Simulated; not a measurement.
# Nb3Te8Mo: from a guess to a relaxed structure, part 3 of 3

The task: take a trial cell of Nb3Te8Mo to zero force and stress, then test the end with a random kick.

DFT PBE, scalar-relativistic, plane waves, PAW. The steps go on from the part before.

**8. Random kick, then relaxation**

Atoms are moved at random (σ = 0.15 Å a coordinate) and the cell is strained at random (σ = 1.5 % a component).

File input.yaml:

```yaml
crystal:
  lattice:
    - [3.6637618635, 0.0054112833, -0.0003644233]
    - [-1.827194623, 3.168364418, 0.0159533953]
    - [-0.0029175115, 0.145794149, 29.3157503587]
  atoms:
    - { symbol: Nb, position: [0.3453885431, 0.705968789, 0.5028546032] }
    - { symbol: Nb, position: [0.6281573495, 0.263452815, 0.2504505997] }
    - { symbol: Nb, position: [0.6615939183, 0.2648358666, 0.752643289] }
    - { symbol: Te, position: [0.3269195505, 0.6838807414, 0.1722131473] }
    - { symbol: Te, position: [0.3472835447, 0.6816984236, 0.6842352047] }
    - { symbol: Te, position: [0.7192310237, 0.3346258414, 0.9508778579] }
    - { symbol: Te, position: [0.5566000534, 0.2476075802, 0.4342162534] }
    - { symbol: Te, position: [0.6968951412, 0.4076877886, 0.0666994849] }
    - { symbol: Te, position: [0.6399000729, 0.361738213, 0.5586461866] }
    - { symbol: Te, position: [0.3167171212, 0.6794721459, 0.3087583428] }
    - { symbol: Te, position: [0.3685563975, 0.7129274827, 0.8182837315] }
    - { symbol: Mo, position: [0.3927572841, 0.6561043124, 1.0001212989] }
basis:
  ecutwfc: 420
kpoints:
  mp_grid: { grid: [6, 6, 1] }
hamiltonian:
  xc: pbe
scf:
  occupations: { method: gaussian, width: 0.2 }
  lower_state_search: "off"
output:
  forces: true
  stress: true
  eigenvalues: true
relax:
  adjacent_minimum: "off"
  f_tol: 0.025
  max_steps: 60
  cell: { stress_tol: 0.25 }
```

Run with:

```
$ dft run input.yaml --threads 4 --pin off --max-ram 8192MiB --backend cpu --events-out ev --progress --plain --runs-dir out
```

The log of the run:

```text
Warning: RAYON_NUM_THREADS=4 ignored (pool sized by the plan → 4); use --threads N
Engine: dft, x86_64-unknown-linux-gnu
Pseudopotentials: kind: paw
Pseudopotential: Nb, paw, valence charge 13, recommended cutoff 420 eV (normal), Nb.paw
Pseudopotential: Te, paw, valence charge 16, recommended cutoff 420 eV (normal), Te.paw
Pseudopotential: Mo, paw, valence charge 14, recommended cutoff 420 eV (normal), Mo.paw
Functional definition: PBE
  parameter kappa = 0.804
  parameter beta = 0.06672455060314922
  exchange = pbe_x(kappa = kappa, mu = beta*pi^2/3)
  correlation = pbe_c(beta = beta)
Crystal: 12 atoms, lattice volume = 340.583 Å³
Basis set: ecut = 420 eV, 6613 PW (Γ), exchange–correlation on 50×50×400 points (8 copies of the dense FFT grid, shifted against one another)
Bands: 109, of which v1, the nominal top of the filled ones, is band 91 counted from 1 (90 counted from 0)
Symmetry: 1 space group operations
Space group: P1 (ITA 1), of the structure as read, at distance tolerance 7.0e-5 Å
k-points: 20 of 36 (time reversal used)
Non-local potential: Nb, projectors of the file, l = 0: 3, l = 1: 2, l = 2: 2, l = 3: 1
Non-local potential: Te, projectors of the file, l = 0: 2, l = 1: 2, l = 2: 2, l = 3: 2
Non-local potential: Mo, projectors of the file, l = 0: 3, l = 1: 2, l = 2: 2, l = 3: 1
PAW form: soft (Blöchl's): semilocal exchange-correlation on the pseudo side does not see the compensation charge
PAW one-centre angular grid: Nb, 590 points (default); XC on 64 Gauss nodes
PAW one-centre angular grid: Te, 590 points (default); XC on 64 Gauss nodes
PAW one-centre angular grid: Mo, 590 points (default); XC on 64 Gauss nodes
Initial density: superposition of atomic densities (neutral atoms: chi_scale 0, normalization atom), corrected by the library's trained network
Initial wavefunctions: pseudopotential atomic-orbital guess
Functional: x = pbe(κ = 0.804, μ = 0.2195149727645171), c = pbe(β = 0.06672455060314922)
SCF iter   1: F=—  HF=-74454.068823 eV  |F-HF|=—  |Δ(HF+E_count)|=         —  Δρ=5.12e-3  dr2=1.52e0  ethr=1.77e-3  ⟨swp⟩=6.5  Hψ=7957  notcnv=0
preconditioner: auto → LDOS  [metal: Δε(μ)=0.008 eV  Ē_g=6.723 eV  σ=0.200 eV  W_gap=0.02  n_scr=100 (ndim 8)  ℏωp=16.7 eV  f_vac=0.053  D(μ)=11.91/eV (n_scr^D=112)  β→1.0]
SCF iter   2: F=—  HF=-74454.074030 eV  |F-HF|=—  |Δ(HF+E_count)|=   5.21e-3  Δρ=2.69e-3  dr2=2.08e-1  ethr=8.38e-4  ⟨swp⟩=1.0  Hψ=2520  notcnv=0  defer=1
SCF iter   3: F=—  HF=-74454.068202 eV  |F-HF|=—  |Δ(HF+E_count)|=   5.83e-3  Δρ=2.08e-3  dr2=8.23e-2  ethr=1.15e-4  ⟨swp⟩=2.0  Hψ=2567  notcnv=0  defer=1
SCF iter   4: F=—  HF=-74454.061402 eV  |F-HF|=—  |Δ(HF+E_count)|=   6.80e-3  Δρ=3.63e-4  dr2=1.39e-3  ethr=4.55e-5  ⟨swp⟩=1.9  Hψ=2461  notcnv=0  defer=1
SCF iter   5: F=—  HF=-74454.061313 eV  |F-HF|=—  |Δ(HF+E_count)|=   8.85e-5  Δρ=1.64e-4  dr2=7.31e-4  ethr=7.68e-7  ⟨swp⟩=2.0  Hψ=3626  notcnv=0
SCF iter   6: F=—  HF=-74454.061298 eV  |F-HF|=—  |Δ(HF+E_count)|=   1.55e-5  Δρ=1.02e-4  dr2=2.64e-4  ethr=4.04e-7  ⟨swp⟩=1.1  Hψ=2033  notcnv=0
SCF iter   7: F=—  HF=-74454.061292 eV  |F-HF|=—  |Δ(HF+E_count)|=   5.73e-6  Δρ=2.50e-5  dr2=1.75e-5  ethr=1.46e-7  ⟨swp⟩=1.4  Hψ=2078  notcnv=0
SCF iter   8: F=—  HF=-74454.061274 eV  |F-HF|=—  |Δ(HF+E_count)|=   1.83e-5  Δρ=6.14e-6  dr2=9.13e-7  ethr=9.65e-9  ⟨swp⟩=1.9  Hψ=2252  notcnv=0
SCF iter   9: F=-74454.061274 eV  HF=-74454.061274 eV  |F-HF|=2.50e-8  |Δ(HF+E_count)|=   3.11e-8  Δρ=1.72e-6  dr2=3.28e-8  ethr=5.52e-11  ⟨swp⟩=10.2  Hψ=10060  notcnv=0
SCF 1 converged in 9 iterations: F = -74454.061274 eV  dr2 = 3.28e-8
relax step   1: F+E_penalty+E_count = -74454.06127361 eV  Δ(F+E_penalty+E_count) = +0.000e0 eV  max|allowed force component| = 4.027e0 eV/Å  Δτ_max = 0.0000 Å  P = +2.136 GPa  Ω = 340.583 Å³  (9 SCF iters, dr2 threshold 1.00e-7 eV, accepted)
[... from here on, the SCF cycles and remarks between the steps are left out ...]
relax step   2: F+E_penalty+E_count = -74456.70634228 eV  Δ(F+E_penalty+E_count) = -2.645e0 eV  max|allowed force component| = 1.409e0 eV/Å  Δτ_max = 0.1949 Å  P = -2.426 GPa  Ω = 341.692 Å³  energy of the carried Pulay correction = -1.744e-4 eV  (11 SCF iters, dr2 threshold 1.20e-6 eV, accepted)
relax step   3: F+E_penalty+E_count = -74457.24028057 eV  Δ(F+E_penalty+E_count) = -5.339e-1 eV  max|allowed force component| = 1.085e0 eV/Å  Δτ_max = 0.1955 Å  P = -0.319 GPa  Ω = 343.901 Å³  energy of the carried Pulay correction = -5.201e-4 eV  (9 SCF iters, dr2 threshold 1.20e-6 eV, accepted)
relax step   4: F+E_penalty+E_count = -74457.31406439 eV  Δ(F+E_penalty+E_count) = -7.378e-2 eV  max|allowed force component| = 2.122e-1 eV/Å  Δτ_max = 0.1556 Å  P = +0.148 GPa  Ω = 337.953 Å³  energy of the carried Pulay correction = +4.156e-4 eV  (9 SCF iters, dr2 threshold 1.20e-6 eV, accepted)
relax step   5: F+E_penalty+E_count = -74457.32678182 eV  Δ(F+E_penalty+E_count) = -1.272e-2 eV  max|allowed force component| = 2.897e-2 eV/Å  Δτ_max = 0.0681 Å  P = +0.049 GPa  Ω = 340.012 Å³  energy of the carried Pulay correction = +8.995e-5 eV  (8 SCF iters, dr2 threshold 1.20e-6 eV, accepted)
relax step   6: F+E_penalty+E_count = -74457.32753430 eV  Δ(F+E_penalty+E_count) = -7.525e-4 eV  max|allowed force component| = 3.573e-3 eV/Å  Δτ_max = 0.0263 Å  P = -0.000 GPa  Ω = 340.450 Å³  energy of the carried Pulay correction = +2.095e-5 eV  (8 SCF iters, dr2 threshold 5.24e-8 eV, accepted)
relax step   7: F+E_penalty+E_count = -74457.32778599 eV  Δ(F+E_penalty+E_count) = -2.517e-4 eV  max|allowed force component| = 8.102e-3 eV/Å  Δτ_max = 0.0307 Å  P = -0.017 GPa  Ω = 340.759 Å³  energy of the carried Pulay correction = -2.772e-5 eV  (10 SCF iters, accepted)
relax step   8: F+E_penalty+E_count = -74457.32782259 eV  Δ(F+E_penalty+E_count) = -3.660e-5 eV  max|allowed force component| = 8.121e-3 eV/Å  Δτ_max = 0.0000 Å  P = -0.016 GPa  Ω = 340.759 Å³  stress off target by 3.40e-2 GPa  SCF on the basis re-selected at this cell (its energy is not comparable with the rows above)  (5 SCF iters)
basis re-selected at this cell: Δ(F+E_penalty+E_count) = -3.660e-5 eV, ΔP = +0.000 GPa vs the last step (what re-selecting the basis moved, of the pressure what is left beyond the Pulay correction that the steps carried, after the strain that the cell walked since its last selection, with what the two solves' SCF thresholds leave and, on support functions, any second-order correction that the steps lacked; it is no measure of the basis error at this ecutwfc). This SCF's stress stands 3.40e-2 GPa from its target on what of the cell is left free (relax.cell.stress_tol is 2.50e-1 GPa) and its largest allowed force component is 8.12e-3 eV/Å (relax.f_tol is 2.50e-2 eV/Å): within both
SCF converged after 5 iterations
Free energy (F): -74457.327823 eV
Harris-Foulkes:  -74457.327823 eV  (|F-HF|=4.22e-10)
Internal energy: -74457.149188 eV  (E = F + TS)
E sigma→0 (E₀):  -74457.238505 eV
Entropy (-TS):   -0.178635 eV (-14.886 meV/atom)
Fermi energy:    10.362005 eV
--- Per-component energies (eV) ---
  E_band       = -2548.406713
  E_kinetic    = 3064.275704
  E_local      = -15830.398507  (includes V_loc(G=0)·N_el)
  E_nonlocal   = -1976.931335
  E_hartree    = 8701.359413
  E_xc         = -1702.400602
  E_vxc        = -1698.508399  (∫ρ·V_xc dr)
  E_paw        = -49722.893286  (= ΣΔE_a)
  E_vpaw       = -3509.562426  (= ΣTr[D̂ρ^β])
  E_aug_tail   = -0.001309  (compensation charges beyond the density's cutoff)
  E_ewald      = -16990.159265
  E_smearing   = -0.178635  (= −TS)
  E_closure    = 0.000000  (closes the sum)
  Σ components = -74457.327823   (vs F -74457.327823, Δ=0.00e0)
--- Forces (eV/Å), atoms counted from 1 ---
  atom   1  Nb     0.00109845     0.00101627    -0.00084716
  atom   2  Nb     0.00023059    -0.00252900     0.00261708
  atom   3  Nb    -0.00012387    -0.00129668    -0.00434075
  atom   4  Te     0.00002589     0.00100118     0.00297757
  atom   5  Te    -0.00097405    -0.00066874     0.00462407
  atom   6  Te     0.00094857    -0.00493640     0.00272127
  atom   7  Te     0.00042318    -0.00274374     0.00375735
  atom   8  Te     0.00004772    -0.00275855    -0.00812198
  atom   9  Te     0.00179299     0.00264440    -0.00311289
  atom  10  Te    -0.00007347     0.00182584    -0.00425284
  atom  11  Te    -0.00046605     0.00135003    -0.00078296
  atom  12  Mo    -0.00292987     0.00709537     0.00475273
  max |Σ_I F_I| component: 8.51e-6 eV/Å
--- Stress (GPa, compression-positive) ---
        0.000283      -0.001828      -0.002768
       -0.001828      -0.020814       0.008967
       -0.002768       0.008967      -0.027889
  P = ⅓ Tr σ = -0.0161 GPa (-0.161 kbar)
--- Band table (eV; the first three rows and the last of 20) ---
  k-point 0: bands = ["-50.6141", "-44.5807", "-44.5806", "-44.5771", "-26.3329", "-26.3329", "-26.3216", "-26.3216", "-26.2740", "-26.2739", "-26.2635", "-26.2635", "-26.2519", "-26.2414", "-25.9249", "-25.9249", "-25.9248", "-25.9248", "-25.9235", "-25.9234", "-25.9225", "-25.9224", "-25.9222", "-25.9222", "-25.9210", "-25.9210", "-25.8813", "-25.8812", "-25.8812", "-25.8812", "-25.8800", "-25.8799", "-25.8776", "-25.8776", "-25.8773", "-25.8772", "-25.8766", "-25.8765", "-25.8674", "-25.8673", "-25.8663", "-25.8608", "-25.8605", "-25.8599", "-24.7080", "-24.6508", "-24.6506", "-20.6431", "-20.6431", "-20.6374", "-20.6077", "-20.6077", "-20.6076", "-20.6075", "-20.6052", "-20.6049", "-2.1567", "-1.7903", "-1.7430", "-1.6547", "-1.1805", "-0.9417", "-0.8585", "-0.7478", "5.1892", "5.5543", "5.6840", "6.1670", "7.9504", "8.3472", "8.3498", "8.7860", "8.8231", "9.1051", "9.1065", "9.1076", "9.1085", "9.1162", "9.1184", "9.1293", "9.1309", "9.9411", "9.9427", "9.9510", "9.9516", "9.9630", "9.9658", "9.9668", "9.9756", "10.5438", "10.8117", "10.9551", "12.8967", "12.9020", "13.1731", "13.1743", "13.3240", "13.3308", "13.3481", "13.3518", "13.3682", "13.3728", "13.5397", "13.5453", "13.5943", "13.5964", "13.6460", "13.6521", "15.3912"]
[... 3 lines left out ...]
--- Relaxed structure (7 steps of the walk, 7 accepted, 1 SCFs on fresh bases) ---
  F+E_penalty+E_count = -74457.32782259 eV   max|allowed force component| = 8.121e-3 eV/Å   (the final SCF, on the basis selected at the relaxed cell)
  cell:  # Å, volume = 340.7586 Å³
    - [3.656483595877585, 7.227199839299183e-5, 0.0016743381303897318]
    - [-1.8281731894293316, 3.1673651377225487, -0.0006343187820288046]
    - [0.013413324243474906, 0.0011490899358897466, 29.422546079402007]
  atoms:
    - { symbol: Nb, position: [0.3231872606806964, 0.6636518562415877, 0.4999867737234979] }
    - { symbol: Nb, position: [0.6650877626851704, 0.33239695212969705, 0.2493912157733704] }
    - { symbol: Nb, position: [0.671573377945752, 0.3353014898442739, 0.7505584525144411] }
    - { symbol: Te, position: [0.33230417585168825, 0.6658068411772221, 0.18631467240826294] }
    - { symbol: Te, position: [0.33872586081749306, 0.6687686082661287, 0.6875576266877933] }
    - { symbol: Te, position: [0.6740021028145128, 0.3355246389683335, 0.9398181737845483] }
    - { symbol: Te, position: [0.6571141325357376, 0.3305597837244102, 0.43692501029210756] }
    - { symbol: Te, position: [0.6730193619503892, 0.33527417500687134, 0.060320055992673184] }
    - { symbol: Te, position: [0.655888659745059, 0.33002761303265854, 0.56304404125996] }
    - { symbol: Te, position: [0.3311673769740639, 0.6655770121515953, 0.31239193263909204] }
    - { symbol: Te, position: [0.3377900828321287, 0.6685251100543264, 0.8136315409676208] }
    - { symbol: Mo, position: [0.3401398452673081, 0.6685859192028942, 1.0000605038566315] }
```

Wall time 3.7 min (4 threads of Intel Xeon at 2.70GHz, shared host); peak memory 1.4 GiB.

Relaxation path:

```csv
step,energy from step 1 (eV/cell),largest force component (eV/Å),pressure (GPa),volume (Å³)
1,0.0000,4.0270,2.14,340.58
2,-2.6451,1.4085,-2.43,341.69
3,-3.1790,1.0845,-0.32,343.90
4,-3.2528,0.2122,0.15,337.95
5,-3.2655,0.0290,0.05,340.01
6,-3.2663,0.0036,0.00,340.45
7,-3.2665,0.0081,-0.02,340.76
8,-3.2665,0.0081,-0.02,340.76
```

Step 1 is the start. Step 8 repeats the geometry before it on a plane-wave basis chosen anew for that cell, so its energy need not be comparable with the rows above.

|  | before | after | change |
| --- | --- | --- | --- |
| a (Å) | 3.664 | 3.656 | -0.2 % |
| b (Å) | 3.658 | 3.657 | 0.0 % |
| c (Å) | 29.316 | 29.423 | +0.4 % |
| α (°) | 89.50 | 90.02 | +0.6 % |
| β (°) | 90.01 | 89.95 | -0.1 % |
| γ (°) | 119.89 | 119.99 | +0.1 % |
| volume (Å³/atom) | 28.38 | 28.40 | +0.1 % |
| shortest distance (Å) | 2.509 | 2.756 | +9.9 % |
| space group (0.01 Å) | P1 | P1 | same |

Change from the reference: -0.1 meV/atom, +0.6 % in volume. At a tolerance of 0.1 Å, which suits this loose relaxation, its space group is Amm2.

**9. Results**

What follows sums up all 3 parts. Changes of volume or cell count from the first structure of part 1.

```
                              quantity                                                                        value
symmetry at the end (tolerance 0.05 Å)                                                  space group P-6m2 (No. 187)
                     conventional cell  a = 3.655 Å, b = 3.655 Å, c = 29.265 Å, α = 90.00°, β = 90.00°, γ = 120.00°
                                volume                                                                28.22 Å³/atom
              energy over the elements                                                                -0.39 eV/atom
                       gap on the mesh                                                                 none (metal)
```

In words: The space group P-6m2 (No. 187) is kept, and the volume per atom shrinks by 1.3 % from the first guess. It lies below the elements, which doesn't yet make it stable: competing phases were not computed in this session. The kick test gives no clear verdict at this accuracy. Spin-orbit coupling is left out for Te. Where a structure here is layered, its layers are held mostly by dispersion, which this level lacks, so their spacing and the stiffness across them are unreliable there. Other magnetic orders were not searched.
